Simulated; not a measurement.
# MgZr2N: what a guessed cell relaxes into, part 4 of 4

Aim: relax a trial structure of MgZr2N and see where it ends.

DFT PBE, scalar-relativistic, plane waves, PAW. Earlier steps stand in the parts before.

### Step 6. Changing settings: hubbard.sites [{species: Zr, l: d, u_eff: 3.0}], hubbard.double_counting fll, n_extra_bands 8

Contents of input.yaml:

```yaml
crystal:
  lattice:
    - [3.20308493, 0.0, 0.0]
    - [-1.601542465, 2.7739529199, 0.0]
    - [0.0, 0.0, 8.1268377727]
  atoms:
    - { symbol: Mg, position: [0.3333333333, 0.6666666667, 0.0] }
    - { symbol: Zr, position: [0.6666666667, 0.3333333333, 0.3247001946] }
    - { symbol: Zr, position: [0.6666666667, 0.3333333333, 0.6752998054] }
    - { symbol: "N", position: [0.0, 0.0, 0.5] }
basis:
  ecutwfc: 420
kpoints:
  mp_grid: { grid: [18, 18, 6] }
hamiltonian:
  xc: pbe
  hubbard: { sites: [{ species: Zr, l: d, u_eff: 3.0 }], double_counting: fll }
scf:
  occupations: { method: gaussian, width: 0.1 }
  n_extra_bands: 8
output:
  forces: true
  eigenvalues: true
  stress: true
relax:
  adjacent_minimum: "off"
  f_tol: 0.01
  max_steps: 80
  cell: { stress_tol: 0.05 }
```

Command:

```sh
dft run input.yaml --threads 1 --pin off --max-ram 2560MiB --backend cpu --events-out ev --progress --plain --runs-dir out
```

Standard output:

```text
Warning: RAYON_NUM_THREADS=1 ignored (pool sized by the plan → 1); use --threads N
Mg: projections on atomic orbitals take those of the free atom [He] 2s2 2p6 3s2, of charge +0.00 (hamiltonian.pseudopotentials.projection_atoms); the dataset's partial waves leave at most 2.0e-8 of an orbital's norm unspanned inside its sphere
Zr: projections on atomic orbitals take those of the free atom [Ar 3d10] 4s2 4p6 4d2 5s2, of charge +0.00 (hamiltonian.pseudopotentials.projection_atoms); the dataset's partial waves leave at most 4.4e-6 of an orbital's norm unspanned inside its sphere
N: projections on atomic orbitals take those of the free atom [He] 2s2 2p3, of charge +0.00 (hamiltonian.pseudopotentials.projection_atoms); the dataset's partial waves leave at most 9.3e-9 of an orbital's norm unspanned inside its sphere
scf.n_extra_bands = 8 over 20 filled bands (N_el = 39.0): the run solves 28 bands
Engine: dft, aarch64-unknown-linux-gnu
Pseudopotentials: kind: paw
Pseudopotential: Mg, paw, valence charge 10, recommended cutoff 420 eV (normal), Mg.paw
Pseudopotential: Zr, paw, valence charge 12, recommended cutoff 420 eV (normal), Zr.paw
Pseudopotential: N, paw, valence charge 5, recommended cutoff 420 eV (normal), N.paw
Functional definition: PBE
  parameter kappa = 0.804
  parameter beta = 0.06672455060314922
  exchange = pbe_x(kappa = kappa, mu = beta*pi^2/3)
  correlation = pbe_c(beta = beta)
Crystal: 4 atoms, lattice volume = 72.209 Å³
Basis set: ecut = 420 eV, 1455 PW (Γ), exchange–correlation on 48×48×120 points (8 copies of the dense FFT grid, shifted against one another)
Bands: 28, of which v1, the nominal top of the filled ones, is band 20 counted from 1 (19 counted from 0)
Symmetry: 12 space group operations
Space group: P-6m2 (ITA 187), of the structure as read, at distance tolerance 4.2e-5 Å
k-points: 148 of 1944 (time reversal used)
Non-local potential: Mg, projectors of the file, l = 0: 3, l = 1: 2, l = 2: 1
Non-local potential: Zr, projectors of the file, l = 0: 3, l = 1: 2, l = 2: 2, l = 3: 2
Non-local potential: N, projectors of the file, l = 0: 2, l = 1: 2, l = 2: 1
PAW form: soft (Blöchl's): semilocal exchange-correlation on the pseudo side does not see the compensation charge
PAW one-centre angular grid: Mg, 110 points (default); XC on 64 Gauss nodes
PAW one-centre angular grid: Zr, 590 points (default); XC on 64 Gauss nodes
PAW one-centre angular grid: N, 110 points (default); XC on 64 Gauss nodes
Initial density: superposition of atomic densities (chi_scale 0.1, normalization cell, long waves of neutral atoms under a Hubbard term (reshape's long-wave potential 1.12 eV rms, cloud 2.46 Å wide))
Initial wavefunctions: pseudopotential atomic-orbital guess
Functional: x = pbe(κ = 0.804, μ = 0.2195149727645171), c = pbe(β = 0.06672455060314922)
SCF iter   1: F=—  HF=-10671.336059 eV  |F-HF|=—  |Δ(HF+E_count)|=         —  Δρ=3.31e-2  dr2=1.64e0  ethr=3.10e-3  ⟨swp⟩=5.2  Hψ=15257  notcnv=0  defer=1
preconditioner: auto → Kerker (q_TF=auto, 2.462 Å⁻¹)  [metal: Δε(μ)=0.010 eV  Ē_g=7.436 eV  σ=0.100 eV  W_gap=0.06  n_scr=24 (ndim 8)  ℏωp=16.9 eV  f_vac=0.000  D(μ)=3.39/eV (n_scr^D=36)]
SCF iter   2: F=—  HF=-10671.464040 eV  |F-HF|=—  |Δ(HF+E_count)|=   1.28e-1  Δρ=2.12e-2  dr2=6.57e-1  ethr=3.10e-3  ⟨swp⟩=2.0  Hψ=5988  notcnv=0  defer=337
SCF iter   3: F=—  HF=-10671.521636 eV  |F-HF|=—  |Δ(HF+E_count)|=   5.76e-2  Δρ=7.40e-3  dr2=4.15e-2  ethr=1.68e-3  ⟨swp⟩=2.0  Hψ=5423  notcnv=0  defer=346
SCF iter   4: F=—  HF=-10671.517373 eV  |F-HF|=—  |Δ(HF+E_count)|=   4.26e-3  Δρ=3.74e-3  dr2=2.14e-2  ethr=1.06e-4  ⟨swp⟩=2.1  Hψ=6629  notcnv=0  defer=333
SCF iter   5: F=—  HF=-10671.514879 eV  |F-HF|=—  |Δ(HF+E_count)|=   2.49e-3  Δρ=1.20e-3  dr2=1.48e-3  ethr=5.49e-5  ⟨swp⟩=2.0  Hψ=4621  notcnv=0  defer=333
SCF iter   6: F=—  HF=-10671.514825 eV  |F-HF|=—  |Δ(HF+E_count)|=   5.41e-5  Δρ=3.37e-4  dr2=1.57e-4  ethr=3.81e-6  ⟨swp⟩=2.1  Hψ=5516  notcnv=0  defer=333
SCF iter   7: F=—  HF=-10671.514816 eV  |F-HF|=—  |Δ(HF+E_count)|=   8.54e-6  Δρ=1.02e-4  dr2=9.86e-6  ethr=4.02e-7  ⟨swp⟩=2.1  Hψ=5472  notcnv=0  defer=333
SCF iter   8: F=—  HF=-10671.514818 eV  |F-HF|=—  |Δ(HF+E_count)|=   2.34e-6  Δρ=2.83e-5  dr2=7.48e-7  ethr=2.53e-8  ⟨swp⟩=2.1  Hψ=5335  notcnv=0  defer=333
SCF iter   9: F=—  HF=-10671.514818 eV  |F-HF|=—  |Δ(HF+E_count)|=   1.36e-8  Δρ=9.82e-6  dr2=1.18e-7  ethr=2.56e-10  ⟨swp⟩=9.1  Hψ=17828  notcnv=0
SCF iter  10: F=-10671.514818 eV  HF=-10671.514818 eV  |F-HF|=5.10e-9  |Δ(HF+E_count)|=   5.38e-9  Δρ=2.60e-6  dr2=9.61e-9  ethr=2.56e-10  ⟨swp⟩=4.3  Hψ=12631  notcnv=0
SCF 1 converged in 10 iterations: F = -10671.514818 eV  dr2 = 9.61e-9
relax step   1: F+E_penalty+E_count = -10671.51481847 eV  Δ(F+E_penalty+E_count) = +0.000e0 eV  max|allowed force component| = 1.399e-1 eV/Å  Δτ_max = 0.0000 Å  P = +3.223 GPa  Ω = 72.209 Å³  (10 SCF iters, dr2 threshold 1.00e-7 eV, accepted)
Crystal: 4 atoms, lattice volume = 77.724 Å³
Basis set: ecut = 420 eV, 1539 PW (Γ), exchange–correlation on 48×48×120 points (8 copies of the dense FFT grid, shifted against one another)
Initial density: handed on by an earlier stage of this run
Initial wavefunctions: those handed on with the density
iter 1 solved again at ethr=6.89e-4 eV; its pass at ethr=3.10e-3 eV (dr2=2.69e-1 eV) is discarded
SCF iter   1: F=—  HF=-10671.526718 eV  |F-HF|=—  |Δ(HF+E_count)|=         —  Δρ=1.04e-2  dr2=2.71e-1  ethr=6.89e-4  ⟨swp⟩=1.0  Hψ=20091  notcnv=0
preconditioner: auto → Kerker (q_TF=auto, 2.432 Å⁻¹)  [metal: Δε(μ)=0.003 eV  Ē_g=7.323 eV  σ=0.100 eV  W_gap=0.02  n_scr=24 (ndim 8)  ℏωp=16.3 eV  f_vac=0.000  D(μ)=4.17/eV (n_scr^D=38)]
SCF iter   2: F=—  HF=-10671.509242 eV  |F-HF|=—  |Δ(HF+E_count)|=   1.75e-2  Δρ=6.44e-3  dr2=1.06e-1  ethr=6.89e-4  ⟨swp⟩=1.2  Hψ=4168  notcnv=0
SCF iter   3: F=—  HF=-10671.495314 eV  |F-HF|=—  |Δ(HF+E_count)|=   1.39e-2  Δρ=1.28e-3  dr2=2.13e-3  ethr=2.72e-4  ⟨swp⟩=2.3  Hψ=6307  notcnv=0  defer=1
SCF iter   4: F=—  HF=-10671.494956 eV  |F-HF|=—  |Δ(HF+E_count)|=   3.58e-4  Δρ=4.21e-4  dr2=3.49e-4  ethr=5.47e-6  ⟨swp⟩=2.1  Hψ=6791  notcnv=0  defer=5
SCF iter   5: F=—  HF=-10671.494934 eV  |F-HF|=—  |Δ(HF+E_count)|=   2.24e-5  Δρ=2.91e-4  dr2=7.07e-5  ethr=8.94e-7  ⟨swp⟩=2.1  Hψ=4993  notcnv=0  defer=5
SCF iter   6: F=—  HF=-10671.494921 eV  |F-HF|=—  |Δ(HF+E_count)|=   1.27e-5  Δρ=1.17e-4  dr2=1.40e-5  ethr=1.81e-7  ⟨swp⟩=2.0  Hψ=4869  notcnv=0  defer=5
SCF iter   7: F=—  HF=-10671.494920 eV  |F-HF|=—  |Δ(HF+E_count)|=   7.51e-7  Δρ=2.94e-5  dr2=6.63e-7  ethr=3.58e-8  ⟨swp⟩=2.0  Hψ=4581  notcnv=0  defer=5
SCF iter   8: F=-10671.494921 eV  HF=-10671.494920 eV  |F-HF|=9.08e-9  |Δ(HF+E_count)|=   3.64e-7  Δρ=1.09e-5  dr2=1.02e-7  ethr=1.03e-9  ⟨swp⟩=7.0  Hψ=15914  notcnv=0
SCF 2 converged in 8 iterations: F = -10671.494921 eV  dr2 = 1.02e-7
relax step   2: F+E_penalty+E_count = -10671.49492051 eV  Δ(F+E_penalty+E_count) = +1.990e-2 eV  max|allowed force component| = 6.993e-1 eV/Å  Δτ_max = 0.0528 Å  P = -2.193 GPa  Ω = 77.724 Å³  energy of the carried Pulay correction = -4.374e-3 eV  (8 SCF iters, dr2 threshold 4.00e-7 eV, rejected (line search))
Crystal: 4 atoms, lattice volume = 74.909 Å³
Basis set: ecut = 420 eV, 1515 PW (Γ), exchange–correlation on 48×48×120 points (8 copies of the dense FFT grid, shifted against one another)
iter 1 solved again at ethr=3.34e-4 eV; its pass at ethr=3.10e-3 eV (dr2=1.30e-1 eV) is discarded
SCF iter   1: F=—  HF=-10671.570624 eV  |F-HF|=—  |Δ(HF+E_count)|=         —  Δρ=6.91e-3  dr2=1.30e-1  ethr=3.34e-4  ⟨swp⟩=1.1  Hψ=20223  notcnv=0
preconditioner: auto → Kerker (q_TF=auto, 2.447 Å⁻¹)  [metal: Δε(μ)=0.004 eV  Ē_g=7.340 eV  σ=0.100 eV  W_gap=0.02  n_scr=24 (ndim 8)  ℏωp=16.6 eV  f_vac=0.000  D(μ)=3.54/eV (n_scr^D=36)]
SCF iter   2: F=—  HF=-10671.561934 eV  |F-HF|=—  |Δ(HF+E_count)|=   8.69e-3  Δρ=4.23e-3  dr2=5.17e-2  ethr=3.34e-4  ⟨swp⟩=1.0  Hψ=4144  notcnv=0
SCF iter   3: F=—  HF=-10671.555326 eV  |F-HF|=—  |Δ(HF+E_count)|=   6.61e-3  Δρ=1.78e-3  dr2=4.80e-3  ethr=1.33e-4  ⟨swp⟩=2.0  Hψ=4757  notcnv=0
SCF iter   4: F=—  HF=-10671.554540 eV  |F-HF|=—  |Δ(HF+E_count)|=   7.86e-4  Δρ=6.80e-4  dr2=3.83e-4  ethr=1.23e-5  ⟨swp⟩=2.0  Hψ=4826  notcnv=0
SCF iter   5: F=—  HF=-10671.554487 eV  |F-HF|=—  |Δ(HF+E_count)|=   5.28e-5  Δρ=1.73e-4  dr2=4.57e-5  ethr=9.83e-7  ⟨swp⟩=2.0  Hψ=6003  notcnv=0
SCF iter   6: F=—  HF=-10671.554486 eV  |F-HF|=—  |Δ(HF+E_count)|=   1.32e-6  Δρ=5.09e-5  dr2=3.96e-6  ethr=1.17e-7  ⟨swp⟩=2.3  Hψ=6405  notcnv=0
SCF iter   7: F=—  HF=-10671.554489 eV  |F-HF|=—  |Δ(HF+E_count)|=   2.77e-6  Δρ=2.04e-5  dr2=2.98e-7  ethr=1.01e-8  ⟨swp⟩=2.0  Hψ=5523  notcnv=0
SCF iter   8: F=—  HF=-10671.554489 eV  |F-HF|=—  |Δ(HF+E_count)|=   9.06e-8  Δρ=7.56e-6  dr2=4.63e-8  ethr=7.65e-10  ⟨swp⟩=2.0  Hψ=6995  notcnv=0
SCF iter   9: F=—  HF=-10671.554489 eV  |F-HF|=—  |Δ(HF+E_count)|=   5.68e-9  Δρ=2.12e-6  dr2=3.72e-9  ethr=1.19e-10  ⟨swp⟩=2.8  Hψ=7270  notcnv=0
SCF iter  10: F=—  HF=-10671.554489 eV  |F-HF|=—  |Δ(HF+E_count)|=  3.06e-10  Δρ=5.29e-7  dr2=4.12e-10  ethr=9.54e-12  ⟨swp⟩=2.4  Hψ=5826  notcnv=0
SCF iter  11: F=-10671.554489 eV  HF=-10671.554489 eV  |F-HF|=2.18e-11  |Δ(HF+E_count)|=  7.28e-12  Δρ=1.30e-7  dr2=3.51e-11  ethr=1.00e-12  ⟨swp⟩=3.3  Hψ=15343  notcnv=0
the search or the solves at the SCF's close seem to have found levels that the self-consistency loop had missed (the run counts 8). By its estimate they hold under 1e-12 electrons; where the run keeps them, the occupations were computed again with them
SCF 3 converged in 11 iterations: F = -10671.554489 eV  dr2 = 3.51e-11
relax step   3: F+E_penalty+E_count = -10671.55448886 eV  Δ(F+E_penalty+E_count) = -3.967e-2 eV  max|allowed force component| = 1.112e-1 eV/Å  Δτ_max = 0.0115 Å  P = -0.324 GPa  Ω = 74.909 Å³  energy of the carried Pulay correction = -2.183e-3 eV  (11 SCF iters, accepted)
[... 10 lines left out ...]
relax step   4: F+E_penalty+E_count = -10671.55584810 eV  Δ(F+E_penalty+E_count) = -1.359e-3 eV  max|allowed force component| = 1.491e-2 eV/Å  Δτ_max = 0.0036 Å  P = -0.103 GPa  Ω = 74.910 Å³  energy of the carried Pulay correction = -2.183e-3 eV  (6 SCF iters, dr2 threshold 4.00e-7 eV, accepted)
[... 9 lines left out ...]
relax step   5: F+E_penalty+E_count = -10671.55600549 eV  Δ(F+E_penalty+E_count) = -1.574e-4 eV  max|allowed force component| = 6.296e-3 eV/Å  Δτ_max = 0.0014 Å  P = -0.015 GPa  Ω = 74.822 Å³  energy of the carried Pulay correction = -2.113e-3 eV  (5 SCF iters, dr2 threshold 8.79e-8 eV, accepted)
[... 11 lines left out ...]
relax step   6: F+E_penalty+E_count = -10671.55877538 eV  Δ(F+E_penalty+E_count) = -2.770e-3 eV  max|allowed force component| = 6.622e-3 eV/Å  Δτ_max = 0.0000 Å  P = +0.037 GPa  Ω = 74.822 Å³  stress off target by 6.13e-2 GPa  SCF on the basis re-selected at this cell (its energy is not comparable with the rows above)  (6 SCF iters)
[... 11 lines left out ...]
relax step   7: F+E_penalty+E_count = -10671.55877467 eV  Δ(F+E_penalty+E_count) = +7.137e-7 eV  max|allowed force component| = 9.951e-6 eV/Å  Δτ_max = 0.0005 Å  P = +0.000 GPa  Ω = 74.839 Å³  energy of the carried Pulay correction = -1.389e-5 eV  (6 SCF iters, dr2 threshold 9.40e-9 eV, accepted)
iter 1 solved again at ethr=3.89e-8 eV; its pass at ethr=3.10e-3 eV (dr2=1.52e-5 eV) is discarded
SCF iter   1: F=—  HF=-10671.558778 eV  |F-HF|=—  |Δ(HF+E_count)|=         —  Δρ=1.43e-6  dr2=6.49e-10  ethr=3.89e-8  ⟨swp⟩=3.4  Hψ=26985  notcnv=0
eigensolver tolerance schedule: the retry pair's looser diagonalisation over-reported the residual by 23374.42 of it (diagonalisation noise at 0.41 of the residual, at the tolerance the schedule requests for it); recorded, not acted on — ethr = c·dr2/N_el stays at c = 1.0e-1
preconditioner: auto → Kerker (q_TF=auto, 2.447 Å⁻¹)  [metal: Δε(μ)=0.005 eV  Ē_g=7.384 eV  σ=0.100 eV  W_gap=0.03  n_scr=24 (ndim 8)  ℏωp=16.6 eV  f_vac=0.000  D(μ)=3.80/eV (n_scr^D=36)]
SCF iter   2: F=—  HF=-10671.558781 eV  |F-HF|=—  |Δ(HF+E_count)|=   2.27e-6  Δρ=8.15e-7  dr2=7.64e-10  ethr=1.66e-12  ⟨swp⟩=3.9  Hψ=9746  notcnv=0
SCF iter   3: F=—  HF=-10671.558781 eV  |F-HF|=—  |Δ(HF+E_count)|=  1.15e-10  Δρ=5.58e-7  dr2=4.51e-10  ethr=1.66e-12  ⟨swp⟩=1.0  Hψ=4144  notcnv=0
SCF iter   4: F=-10671.558781 eV  HF=-10671.558781 eV  |F-HF|=1.82e-11  |Δ(HF+E_count)|=  3.82e-11  Δρ=8.55e-8  dr2=2.12e-11  ethr=1.00e-12  ⟨swp⟩=3.2  Hψ=14963  notcnv=0
SCF 8 converged in 4 iterations: F = -10671.558781 eV  dr2 = 2.12e-11
relax step   8: F+E_penalty+E_count = -10671.55878074 eV  Δ(F+E_penalty+E_count) = -6.065e-6 eV  max|allowed force component| = 7.142e-6 eV/Å  Δτ_max = 0.0000 Å  P = +0.000 GPa  Ω = 74.839 Å³  stress off target by 6.12e-4 GPa  SCF on the basis re-selected at this cell (its energy is not comparable with the rows above)  (4 SCF iters)
basis re-selected at this cell: Δ(F+E_penalty+E_count) = -6.065e-6 eV, ΔP = +0.000 GPa vs the last step (what re-selecting the basis moved, of the pressure what is left beyond the Pulay correction that the steps carried, after the strain that the cell walked since its last selection, with what the two solves' SCF thresholds leave and, on support functions, any second-order correction that the steps lacked; it is no measure of the basis error at this ecutwfc). This SCF's stress stands 6.12e-4 GPa from its target on what of the cell is left free (relax.cell.stress_tol is 5.00e-2 GPa) and its largest allowed force component is 7.14e-6 eV/Å (relax.f_tol is 1.00e-2 eV/Å): within both
SCF converged after 4 iterations
Free energy (F): -10671.558781 eV
Harris-Foulkes:  -10671.558781 eV  (|F-HF|=1.82e-11)
Internal energy: -10671.539792 eV  (E = F + TS)
E sigma→0 (E₀):  -10671.549287 eV
Entropy (-TS):   -0.018988 eV (-4.747 meV/atom)
Fermi energy:    11.520614 eV
--- Per-component energies (eV) ---
  E_band       = -546.345348
  E_kinetic    = 869.822437
  E_local      = -3239.431058  (includes V_loc(G=0)·N_el)
  E_nonlocal   = 298.514875
  E_hartree    = 1111.443315
  E_xc         = -412.215894
  E_vxc        = -495.367501  (∫ρ·V_xc dr)
  E_hubbard    = 5.958007  (on-site DFT+U / exact-exchange correction)
  E_vhub       = 3.110880  (the Hubbard potential's part of the band-sum identity)
  E_paw        = -6326.265138  (= ΣΔE_a)
  E_vpaw       = -205.881716  (= ΣTr[D̂ρ^β])
  E_aug_tail   = 0.000131  (compensation charges beyond the density's cutoff)
  E_ewald      = -2979.366468
  E_smearing   = -0.018988  (= −TS)
  E_closure    = -0.000000  (closes the sum)
  Σ components = -10671.558781   (vs F -10671.558781, Δ=0.00e0)
--- Forces (eV/Å), atoms counted from 1 ---
  atom   1  Mg    -0.00000000     0.00000000     0.00000000
  atom   2  Zr     0.00000000    -0.00000000     0.00000714
  atom   3  Zr     0.00000000    -0.00000000    -0.00000714
  atom   4  N     -0.00000000    -0.00000000    -0.00000000
  max |Σ_I F_I| component: 7.68e-16 eV/Å
--- Stress (GPa, compression-positive) ---
       -0.000080       0.000000      -0.000000
       -0.000000      -0.000080      -0.000000
       -0.000000      -0.000000       0.000612
  P = ⅓ Tr σ = 0.0002 GPa (0.002 kbar)
--- Band table (eV; the first three rows and the last of 148) ---
  k-point 0: bands = ["-63.5900", "-38.0915", "-37.9786", "-30.3518", "-30.3518", "-30.3091", "-16.5215", "-15.8330", "-15.8330", "-15.7377", "-15.7377", "-15.6321", "-3.1451", "5.6477", "6.2368", "7.9292", "7.9292", "9.4441", "10.2620", "12.8228", "12.8228", "13.4038", "13.4038", "13.6096", "13.6973", "15.7795", "15.7795", "15.8257"]
  k-point 1: bands = ["-63.5900", "-38.0915", "-37.9786", "-30.3518", "-30.3518", "-30.3091", "-16.5210", "-15.8330", "-15.8330", "-15.7377", "-15.7377", "-15.6326", "-3.1444", "5.5118", "6.4672", "7.9293", "7.9293", "9.2779", "10.2280", "12.8218", "12.8218", "13.2622", "13.4077", "13.4077", "14.3233", "15.7602", "15.7602", "15.8358"]
  k-point 2: bands = ["-63.5900", "-38.0915", "-37.9786", "-30.3518", "-30.3518", "-30.3091", "-16.5201", "-15.8330", "-15.8330", "-15.7377", "-15.7377", "-15.6337", "-3.1430", "5.3473", "6.8711", "7.9296", "7.9296", "8.8859", "10.1920", "12.8198", "12.8198", "13.0873", "13.4155", "13.4155", "15.1438", "15.7295", "15.7295", "15.8486"]
  k-point 147: bands = ["-63.5875", "-38.0029", "-37.9016", "-30.3649", "-30.3644", "-30.3062", "-16.3386", "-16.3255", "-16.2637", "-16.1670", "-16.1380", "-15.5338", "-2.6306", "6.2269", "7.2842", "7.4613", "10.7005", "11.0235", "11.2896", "11.6415", "11.7239", "12.5777", "13.5757", "14.7842", "15.3267", "15.5513", "16.3068", "16.7003"]
Occupation matrices written to <dir>
--- Relaxed structure (6 steps of the walk, 5 accepted, 2 SCFs on fresh bases) ---
  F+E_penalty+E_count = -10671.55878074 eV   max|allowed force component| = 7.142e-6 eV/Å   (the final SCF, on the basis selected at the relaxed cell)
  cell:  # Å, volume = 74.8388 Å³
    - [3.2723362165324557, -7.900925333192669e-34, 0.0]
    - [-1.6361681082662278, 2.833926293240962, 0.0]
    - [0.0, 0.0, 8.07013071934536]
  atoms:
    - { symbol: Mg, position: [0.33333333333333326, 0.6666666666666666, -5.503166282617759e-20] }
    - { symbol: Zr, position: [0.6666666666666665, 0.3333333333333332, 0.3263234293239318] }
    - { symbol: Zr, position: [0.6666666666666665, 0.3333333333333332, 0.6736765706760679] }
    - { symbol: N, position: [-2.312964634743448e-17, -1.850371707600888e-17, 0.49999999999999994] }
```

Wall time 4.1 min (1 thread of Arm Neoverse V1, shared host); peak memory 0.66 GiB.

```csv
run,ending,energy change,pressure (GPa),gap (eV),force (eV/Å),cycles,time
step 5,converged,0,0.0,0.00,0.01,-,1.7 min
variant,converged,+1.54 eV/atom (Hubbard term changed: no physical gain or loss),0.0,0.00,0.00,-,4.1 min
```

Changing the Hubbard U, double counting of the Hubbard term and band count moves the energy by +1.54 eV/atom, and the final volume goes from 72.21 to 74.84 Å³. The U term adds an energy of its own, so the shift says nothing about which run is better.

### Step 7. Outcome

This closing draws on all 4 parts. Changes of volume or cell count from the first structure of part 1.

| quantity | value |
| --- | --- |
| symmetry at the end (tolerance 0.05 Å) | space group P-6m2 (No. 187) |
| conventional cell | a = 3.197 Å, b = 3.197 Å, c = 8.159 Å, α = 90.00°, β = 90.00°, γ = 120.00° |
| volume | 18.05 Å³/atom |
| energy over the elements (uncorrected; H, N, O, F and Cl as molecules) | -0.56 eV/atom |
| gap on the mesh | none (metal) |

What this shows: The space group P-6m2 (No. 187) is kept, and the volume per atom grows by 43.5 % from the first guess. It lies below the elements, which doesn't yet make it stable: competing phases were not computed in this session. No finished test with a distortion of lower symmetry is shown, so the end may be a saddle point. A spin-polarised run here lost its starting moments, which speaks against magnetism, though one start doesn't rule it out. Other magnetic orders were not searched.
